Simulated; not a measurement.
# Au: superlattices, part 3 of 4

This session works out the formation energy and gap of short-period superlattices, starting from Au.

DFT PBE, scalar-relativistic, plane waves, PAW.

## 8. The log goes on: superlattice of 1 and 2 planes along [0 0 1]

The COD entry's cell or inner coordinates are ideal or old and differ from later refinements, so a difference from it is no clean test against experiment.

Output, continued:

```text
relax step   5: F+E_penalty+E_count = -37019.22002766 eV  Δ(F+E_penalty+E_count) = -2.481e-3 eV  max|allowed force component| = 4.356e-2 eV/Å  Δτ_max = 0.0025 Å  P = +0.036 GPa  Ω = 47.085 Å³  energy of the carried Pulay correction = -1.218e-4 eV  (6 SCF iters, dr2 threshold 3.00e-7 eV, accepted)
Crystal: 3 atoms, lattice volume = 47.122 Å³
iter 1 solved again at ethr=3.35e-7 eV; its pass at ethr=3.10e-3 eV (dr2=1.77e-4 eV) is discarded
SCF iter   1: F=—  HF=-37019.220179 eV  |F-HF|=—  |Δ(HF+E_count)|=         —  Δρ=5.22e-4  dr2=1.62e-4  ethr=3.35e-7  ⟨swp⟩=2.0  Hψ=32822  notcnv=0
preconditioner: auto → Kerker (q_TF=auto, 2.782 Å⁻¹)  [metal: Δε(μ)=0.005 eV  Ē_g=7.964 eV  σ=0.100 eV  W_gap=0.03  n_scr=20 (ndim 8)  ℏωp=29.1 eV  f_vac=0.000  D(μ)=3.48/eV (n_scr^D=42)]
SCF iter   2: F=—  HF=-37019.220166 eV  |F-HF|=—  |Δ(HF+E_count)|=   1.25e-5  Δρ=2.58e-4  dr2=4.59e-5  ethr=3.07e-7  ⟨swp⟩=1.0  Hψ=7808  notcnv=0
SCF iter   3: F=—  HF=-37019.220155 eV  |F-HF|=—  |Δ(HF+E_count)|=   1.13e-5  Δρ=4.44e-5  dr2=3.17e-6  ethr=8.66e-8  ⟨swp⟩=1.0  Hψ=7808  notcnv=0
SCF iter   4: F=—  HF=-37019.220155 eV  |F-HF|=—  |Δ(HF+E_count)|=   5.59e-7  Δρ=1.64e-5  dr2=2.06e-7  ethr=5.99e-9  ⟨swp⟩=1.1  Hψ=7836  notcnv=0
iter 5 did not close the SCF: its close was put off for the readings that it lacked (scf_convergence_deferred on its scf_iter line)
SCF iter   5: F=-37019.220154 eV  HF=-37019.220154 eV  |F-HF|=1.79e-8  |Δ(HF+E_count)|=   5.07e-8  Δρ=4.40e-6  dr2=2.28e-8  ethr=3.89e-10  ⟨swp⟩=2.0  Hψ=12364  notcnv=0
SCF iter   6: F=-37019.220154 eV  HF=-37019.220154 eV  |F-HF|=1.62e-9  |Δ(HF+E_count)|=   3.91e-9  Δρ=1.59e-6  dr2=2.10e-9  ethr=4.29e-11  ⟨swp⟩=1.4  Hψ=23938  notcnv=0
SCF 6 converged in 6 iterations: F = -37019.220154 eV  dr2 = 2.10e-9
relax step   6: F+E_penalty+E_count = -37019.22015449 eV  Δ(F+E_penalty+E_count) = -1.268e-4 eV  max|allowed force component| = 3.494e-3 eV/Å  Δτ_max = 0.0022 Å  P = +0.002 GPa  Ω = 47.122 Å³  energy of the carried Pulay correction = -1.373e-4 eV  (6 SCF iters, dr2 threshold 1.19e-7 eV, accepted)
Initial wavefunctions: pseudopotential atomic-orbital guess (no wavefunctions were taken with the density)
iter 1 solved again at ethr=2.66e-8 eV; its pass at ethr=3.10e-3 eV (dr2=1.41e-5 eV) is discarded
SCF iter   1: F=—  HF=-37019.220194 eV  |F-HF|=—  |Δ(HF+E_count)|=         —  Δρ=2.32e-4  dr2=6.42e-7  ethr=2.66e-8  ⟨swp⟩=3.1  Hψ=46674  notcnv=0
preconditioner: auto → Kerker (q_TF=auto, 2.782 Å⁻¹)  [metal: Δε(μ)=0.002 eV  Ē_g=7.962 eV  σ=0.100 eV  W_gap=0.01  n_scr=20 (ndim 8)  ℏωp=29.1 eV  f_vac=0.000  D(μ)=3.49/eV (n_scr^D=42)]
SCF iter   2: F=—  HF=-37019.220238 eV  |F-HF|=—  |Δ(HF+E_count)|=   4.40e-5  Δρ=1.18e-4  dr2=1.63e-7  ethr=1.21e-9  ⟨swp⟩=1.0  Hψ=7820  notcnv=0
SCF iter   3: F=—  HF=-37019.220253 eV  |F-HF|=—  |Δ(HF+E_count)|=   1.52e-5  Δρ=1.80e-6  dr2=3.95e-10  ethr=3.08e-10  ⟨swp⟩=1.0  Hψ=7808  notcnv=0
SCF iter   4: F=—  HF=-37019.220253 eV  |F-HF|=—  |Δ(HF+E_count)|=   1.62e-9  Δρ=2.75e-7  dr2=3.26e-11  ethr=1.00e-12  ⟨swp⟩=2.0  Hψ=14312  notcnv=0
iter 5 did not close the SCF: its close was put off for the readings that it lacked (scf_convergence_deferred on its scf_iter line)
SCF iter   5: F=-37019.220253 eV  HF=-37019.220253 eV  |F-HF|=7.28e-12  |Δ(HF+E_count)|=    0.00e0  Δρ=5.05e-8  dr2=3.88e-12  ethr=1.00e-12  ⟨swp⟩=1.0  Hψ=7808  notcnv=0
iter 6 did not close the SCF: its close was put off for the readings that it lacked (scf_convergence_deferred on its scf_iter line)
SCF iter   6: F=-37019.220253 eV  HF=-37019.220253 eV  |F-HF|=7.28e-12  |Δ(HF+E_count)|=  2.18e-11  Δρ=2.01e-8  dr2=7.90e-13  ethr=1.00e-12  ⟨swp⟩=1.0  Hψ=7808  notcnv=0
iter 7 did not close the SCF: its close was put off for the readings that it lacked (scf_convergence_deferred on its scf_iter line)
SCF iter   7: F=-37019.220253 eV  HF=-37019.220253 eV  |F-HF|=0.00e0  |Δ(HF+E_count)|=  7.28e-12  Δρ=6.12e-9  dr2=4.40e-14  ethr=1.00e-12  ⟨swp⟩=1.0  Hψ=7808  notcnv=0
iter 8 did not close the SCF: its close was put off for the readings that it lacked (scf_convergence_deferred on its scf_iter line)
SCF iter   8: F=-37019.220253 eV  HF=-37019.220253 eV  |F-HF|=7.28e-12  |Δ(HF+E_count)|=  1.46e-11  Δρ=1.79e-9  dr2=2.42e-15  ethr=1.00e-12  ⟨swp⟩=1.0  Hψ=7808  notcnv=0
SCF iter   9: F=-37019.220253 eV  HF=-37019.220253 eV  |F-HF|=7.28e-12  |Δ(HF+E_count)|=  7.28e-12  Δρ=3.99e-10  dr2=6.74e-17  ethr=1.00e-12  ⟨swp⟩=2.0  Hψ=19566  notcnv=0
SCF 7 converged in 9 iterations: F = -37019.220253 eV  dr2 = 6.74e-17
relax step   7: F+E_penalty+E_count = -37019.22025307 eV  Δ(F+E_penalty+E_count) = -9.857e-5 eV  max|allowed force component| = 3.427e-3 eV/Å  Δτ_max = 0.0000 Å  P = +0.001 GPa  Ω = 47.122 Å³  stress off target by 2.50e-3 GPa  SCF on the basis re-selected at this cell (its energy is not comparable with the rows above)  (9 SCF iters)
basis re-selected at this cell: Δ(F+E_penalty+E_count) = -9.857e-5 eV, ΔP = -0.001 GPa vs the last step (what re-selecting the basis moved, of the pressure what is left beyond the Pulay correction that the steps carried, after the strain that the cell walked since its last selection, with what the two solves' SCF thresholds leave and, on support functions, any second-order correction that the steps lacked; it is no measure of the basis error at this ecutwfc). This SCF's stress stands 2.50e-3 GPa from its target on what of the cell is left free (relax.cell.stress_tol is 5.00e-2 GPa) and its largest allowed force component is 3.43e-3 eV/Å (relax.f_tol is 1.00e-2 eV/Å): within both
SCF converged after 9 iterations
Free energy (F): -37019.220253 eV
Harris-Foulkes:  -37019.220253 eV  (|F-HF|=7.28e-12)
Internal energy: -37019.202811 eV  (E = F + TS)
E sigma→0 (E₀):  -37019.211532 eV
Entropy (-TS):   -0.017442 eV (-5.814 meV/atom)
Fermi energy:    22.701488 eV
--- Per-component energies (eV) ---
  E_band       = -429.422065
  E_kinetic    = 1848.214492
  E_local      = -4011.570485  (includes V_loc(G=0)·N_el)
  E_nonlocal   = 219.079540
  E_hartree    = 1606.622983
  E_xc         = -762.990966
  E_vxc        = -874.157642  (∫ρ·V_xc dr)
  E_paw        = -28152.881151  (= ΣΔE_a)
  E_vpaw       = -824.235501  (= ΣTr[D̂ρ^β])
  E_aug_tail   = 0.001565  (compensation charges beyond the density's cutoff)
  E_ewald      = -7765.678789
  E_smearing   = -0.017442  (= −TS)
  E_closure    = -0.000000  (closes the sum)
  Σ components = -37019.220253   (vs F -37019.220253, Δ=0.00e0)
--- Forces (eV/Å), atoms counted from 1 ---
  atom   1  Au     0.00000000     0.00000000     0.00000000
  atom   2  Ir     0.00000000     0.00000000     0.00342725
  atom   3  Ir     0.00000000     0.00000000    -0.00342725
  max |Σ_I F_I| component: 1.58e-30 eV/Å
--- Stress (GPa, compression-positive) ---
        0.002495       0.000000       0.000000
        0.000000       0.002495       0.000000
        0.000000       0.000000      -0.001557
  P = ⅓ Tr σ = 0.0011 GPa (0.011 kbar)
--- Band table (eV; the first three rows and the last of 244) ---
  k-point 0: bands = ["-82.8730", "-69.9284", "-69.8638", "-34.3605", "-34.2153", "-34.2153", "-26.9324", "-26.7612", "-26.7612", "-26.5323", "-26.5323", "-26.5030", "12.4375", "15.6117", "15.7931", "16.3126", "16.3797", "18.6773", "18.6773", "18.9948", "19.3581", "20.1353", "20.2465", "20.5822", "20.5822", "21.6311", "22.1162", "22.6106", "22.6106", "23.1944", "34.9544", "36.4131"]
  k-point 1: bands = ["-82.8730", "-69.9284", "-69.8638", "-34.3605", "-34.2153", "-34.2153", "-26.9323", "-26.7612", "-26.7612", "-26.5323", "-26.5323", "-26.5032", "12.4658", "15.5711", "15.7686", "16.2229", "16.4792", "18.6896", "18.6896", "18.9829", "19.2041", "20.2482", "20.3340", "20.5392", "20.5392", "21.6268", "22.1676", "22.6523", "22.6523", "23.1972", "34.5648", "35.9405"]
  k-point 2: bands = ["-82.8730", "-69.9284", "-69.8638", "-34.3605", "-34.2153", "-34.2153", "-26.9319", "-26.7612", "-26.7612", "-26.5324", "-26.5324", "-26.5035", "12.5501", "15.4393", "15.7097", "16.1197", "16.6106", "18.7258", "18.7258", "18.9488", "18.9755", "20.2528", "20.4234", "20.4234", "20.6601", "21.6150", "22.3500", "22.7629", "22.7629", "23.2052", "33.7230", "35.3540"]
  k-point 243: bands = ["-82.8597", "-69.8664", "-69.8664", "-34.3692", "-34.3692", "-34.3291", "-27.0951", "-27.0950", "-26.7564", "-26.7563", "-26.6593", "-26.6586", "15.6861", "15.8354", "16.1583", "16.2819", "16.7437", "17.6891", "18.0040", "19.8224", "21.2432", "21.4487", "21.7217", "22.3267", "22.7310", "23.8953", "23.8959", "25.6228", "26.2329", "28.7899", "30.1393", "30.6086"]
--- Relaxed structure (6 steps of the walk, 6 accepted, 1 SCFs on fresh bases) ---
  F+E_penalty+E_count = -37019.22025307 eV   max|allowed force component| = 3.427e-3 eV/Å   (the final SCF, on the basis selected at the relaxed cell)
  cell:  # Å, volume = 47.1217 Å³
    - [0.0, -2.7913298848424364, 0.0]
    - [2.7913298848424364, 0.0, 0.0]
    - [-1.3956649424212182, 1.3956649424212182, 6.047818409037172]
  atoms:
    - { symbol: Au, position: [1.2148547604184418e-20, 1.2148547604182052e-20, 2.429709520836881e-20] }
    - { symbol: Ir, position: [0.677641802243649, 0.677641802243649, 0.35528360448729773] }
    - { symbol: Ir, position: [0.32235819775635105, 0.32235819775635105, 0.6447163955127022] }
--- Löwdin populations: 3 sites ---
  site symbol       q [e]
     0     Au     18.7143
     1     Ir     16.8438
     2     Ir     16.8438
  spilling = 0.011285 (of n_electrons = 53.000000)
```

It took 23 s on 2 threads of AMD EPYC 9R45 (Zen 5), shared host; peak memory 0.63 GiB.

The steps of the relaxation:

```
step  energy from step 1 (eV/cell)  largest force component (eV/Å)  pressure (GPa)  volume (Å³)
   1                        0.0000                          2.4207           -2.26        46.80
   2                       -0.1068                          2.5432           13.07        46.05
   3                       -0.2414                          0.5031          -11.37        49.44
   4                       -0.3291                          0.0600           -0.23        47.15
   5                       -0.3316                          0.0436            0.04        47.09
   6                       -0.3317                          0.0035            0.00        47.12
   7                       -0.3318                          0.0034            0.00        47.12
```

Step 1 is the start. Step 7 repeats the geometry before on a plane-wave basis chosen anew for that cell, so the energy can jump there without any move; the table keeps such jumps.

| input's cell | before | after | change |
| --- | --- | --- | --- |
| a (Å) | 2.805 | 2.791 | -0.5 % |
| b (Å) | 2.805 | 2.791 | -0.5 % |
| c (Å) | 6.272 | 6.362 | +1.4 % |
| α (°) | 102.92 | 102.67 | -0.25° |
| β (°) | 102.92 | 102.67 | -0.25° |
| volume (Å³/atom) | 15.60 | 15.71 | +0.7 % |

The largest move, 0.13 Å, apart from the change of the cell, is shared by several atoms, Ir2 among them.

By site:

```
atom  Löwdin electrons
 Au1             18.71
 Ir2             16.84
 Ir3             16.84
```

The Löwdin counts miss 0.60 of the 53 electrons, which the atomic orbitals do not span, so they are no charges.

Read-outs of the relaxation:

- formation energy (meV/atom): 246.3
- volume (Å³/atom): 15.71
- gap on the mesh (eV): 0

## 9. Next: the 1/1 superlattice along [001]

m/n counts planes of the exchanged element. Cell and atoms relax; the formation energy counts from both relaxed end members (-13149.3288 eV an atom, and -11935.3107 eV an atom for Ir).

The cell holds 1 Au, 1 Ir: a = 2.839 Å, b = 2.839 Å, c = 4.014 Å, α = 90.00°, β = 90.00°, γ = 90.00°.

## 10. Relaxing it

The input, input.yaml:

```yaml
crystal:
  lattice:
    - [2.8385921331, 0.0, 0.0]
    - [0.0, 2.8385921331, 0.0]
    - [0.0, 0.0, 4.0143754927]
  atoms:
    - { symbol: Au, position: [0.0, 0.0, 0.0] }
    - { symbol: Ir, position: [0.5, 0.5, 0.5] }
basis:
  ecutwfc: 420
kpoints:
  mp_grid: { grid: [12, 12, 10] }
hamiltonian:
  xc: pbe
scf:
  occupations: { method: gaussian, width: 0.1 }
output:
  forces: true
  stress: true
  eigenvalues: true
  populations: true
relax:
  adjacent_minimum: "off"
  f_tol: 0.01
  max_steps: 45
  cell: { stress_tol: 0.05 }
```

Launch:

```sh
$ dft run input.yaml --threads 2 --pin off --max-ram 5120MiB --backend cpu --events-out ev --progress --plain --runs-dir out
```

The log of the run, shortened:

```text
Warning: RAYON_NUM_THREADS=2 ignored (pool sized by the plan → 2); use --threads N
[...]
[... 4 set-up lines as earlier in the session ...]
[...]
Crystal: 2 atoms, lattice volume = 32.346 Å³
[...]
relax step   4: F+E_penalty+E_count = -25083.61459091 eV  Δ(F+E_penalty+E_count) = -1.945e-5 eV  max|allowed force component| = 1.578e-30 eV/Å  Δτ_max = 0.0000 Å  P = +0.019 GPa  Ω = 32.124 Å³  energy of the carried Pulay correction = +8.763e-5 eV  (6 SCF iters, dr2 threshold 5.58e-8 eV, accepted)
[...]
SCF iter   2: F=—  HF=-25083.614621 eV  |F-HF|=—  |Δ(HF+E_count)|=   8.12e-6  Δρ=1.75e-4  dr2=4.62e-6  ethr=3.86e-8  ⟨swp⟩=1.0  Hψ=3696  notcnv=0
```

## 11. The output, continued: superlattice of 1 and 1 planes along [0 0 1]

The log, continued, shortened:

```text
SCF iter   3: F=—  HF=-25083.614616 eV  |F-HF|=—  |Δ(HF+E_count)|=   5.64e-6  Δρ=1.87e-5  dr2=1.99e-7  ethr=1.28e-8  ⟨swp⟩=2.4  Hψ=6199  notcnv=0
[...]
    - [-3.5827753578135532e-87, 2.8365805174609746, 4.718473426367817e-34]
    - [-1.213296864535004e-34, 6.672929113306984e-34, 3.9924831696631977]
  atoms:
    - { symbol: Au, position: [4.0690620383583266e-35, 8.46444413434197e-36, 1.6632245600373286e-36] }
    - { symbol: Ir, position: [0.5, 0.5, 0.49999999999999994] }
--- Löwdin populations: 2 sites ---
  site symbol       q [e]
     0     Au     18.6279
     1     Ir     16.9904
  spilling = 0.010603 (of n_electrons = 36.000000)
```

Wall time 7.5 s (2 threads of AMD EPYC 9R45 (Zen 5), shared host); peak memory 0.47 GiB.

Step by step:

```
step  energy from step 1 (eV/cell)  largest force component (eV/Å)  pressure (GPa)  volume (Å³)
   1                        0.0000                          0.0000           -1.51        32.35
  2x                        0.0036                          0.0000            3.44        31.66
   3                       -0.0012                          0.0000           -0.04        32.13
   4                       -0.0012                          0.0000            0.02        32.12
   5                       -0.0012                          0.0000            0.00        32.12
   6                       -0.0011                          0.0000            0.00        32.12
```

Step 1 is the start. Step 6 repeats the geometry before on a plane-wave basis chosen anew for that cell, so the energy can jump there without any move; the table keeps such jumps. 1 step was tried and not accepted (marked x).

| input's cell | before | after | change |
| --- | --- | --- | --- |
| a (Å) | 2.839 | 2.837 | -0.1 % |
| b (Å) | 2.839 | 2.837 | -0.1 % |
| c (Å) | 4.014 | 3.992 | -0.5 % |
| volume (Å³/atom) | 16.17 | 16.06 | -0.7 % |

Site by site:

```
atom  Löwdin electrons
 Au1             18.63
 Ir2             16.99
```

The Löwdin counts miss 0.38 of the 36 electrons, which the atomic orbitals do not span, so they are no charges.

Derived from the relaxed structure:

| Item | Value |
| --- | --- |
| formation energy (meV/atom) | 516.5 |
| volume (Å³/atom) | 16.06 |
| gap on the mesh (eV) | 0 |

## 12. Building the 2/2 superlattice along [001]

It is made as the one before and holds 2 Au, 2 Ir.

The cell holds 2 Au, 2 Ir: a = 2.839 Å, b = 2.839 Å, c = 8.029 Å, α = 90.00°, β = 90.00°, γ = 90.00°.

## 13. Relaxation

Edit input.yaml of step 10 so:

```diff
@@ -4,6 +4,8 @@
     - [0.0, 2.8385921331, 0.0]
-    - [0.0, 0.0, 4.0143754927]
+    - [0.0, 0.0, 8.0287509854]
   atoms:
     - { symbol: Au, position: [0.0, 0.0, 0.0] }
-    - { symbol: Ir, position: [0.5, 0.5, 0.5] }
+    - { symbol: Au, position: [0.5, 0.5, 0.25] }
+    - { symbol: Ir, position: [0.0, 0.0, 0.5] }
+    - { symbol: Ir, position: [0.5, 0.5, 0.75] }
 basis:
@@ -11,3 +13,3 @@
 kpoints:
-  mp_grid: { grid: [12, 12, 10] }
+  mp_grid: { grid: [12, 12, 6] }
 hamiltonian:
```

Launch:

```sh
$ dft run input.yaml --threads 2 --pin off --max-ram 5120MiB --backend cpu --events-out ev --progress --plain --runs-dir out
```

The log of the run, shortened:

```text
Warning: RAYON_NUM_THREADS=2 ignored (pool sized by the plan → 2); use --threads N
[...]
[... 4 set-up lines as earlier in the session ...]
[...]
Crystal: 4 atoms, lattice volume = 64.693 Å³
[...]
relax step   5: F+E_penalty+E_count = -50168.55365045 eV  Δ(F+E_penalty+E_count) = -6.280e-3 eV  max|allowed force component| = 1.589e-2 eV/Å  Δτ_max = 0.0103 Å  P = +0.020 GPa  Ω = 64.924 Å³  energy of the carried Pulay correction = -9.284e-5 eV  (6 SCF iters, dr2 threshold 4.00e-7 eV, accepted)
[...]
SCF iter   1: F=—  HF=-50168.553963 eV  |F-HF|=—  |Δ(HF+E_count)|=         —  Δρ=4.70e-4  dr2=3.42e-4  ethr=5.98e-7  ⟨swp⟩=2.6  Hψ=20198  notcnv=0
```

[end of part 3 of 4]
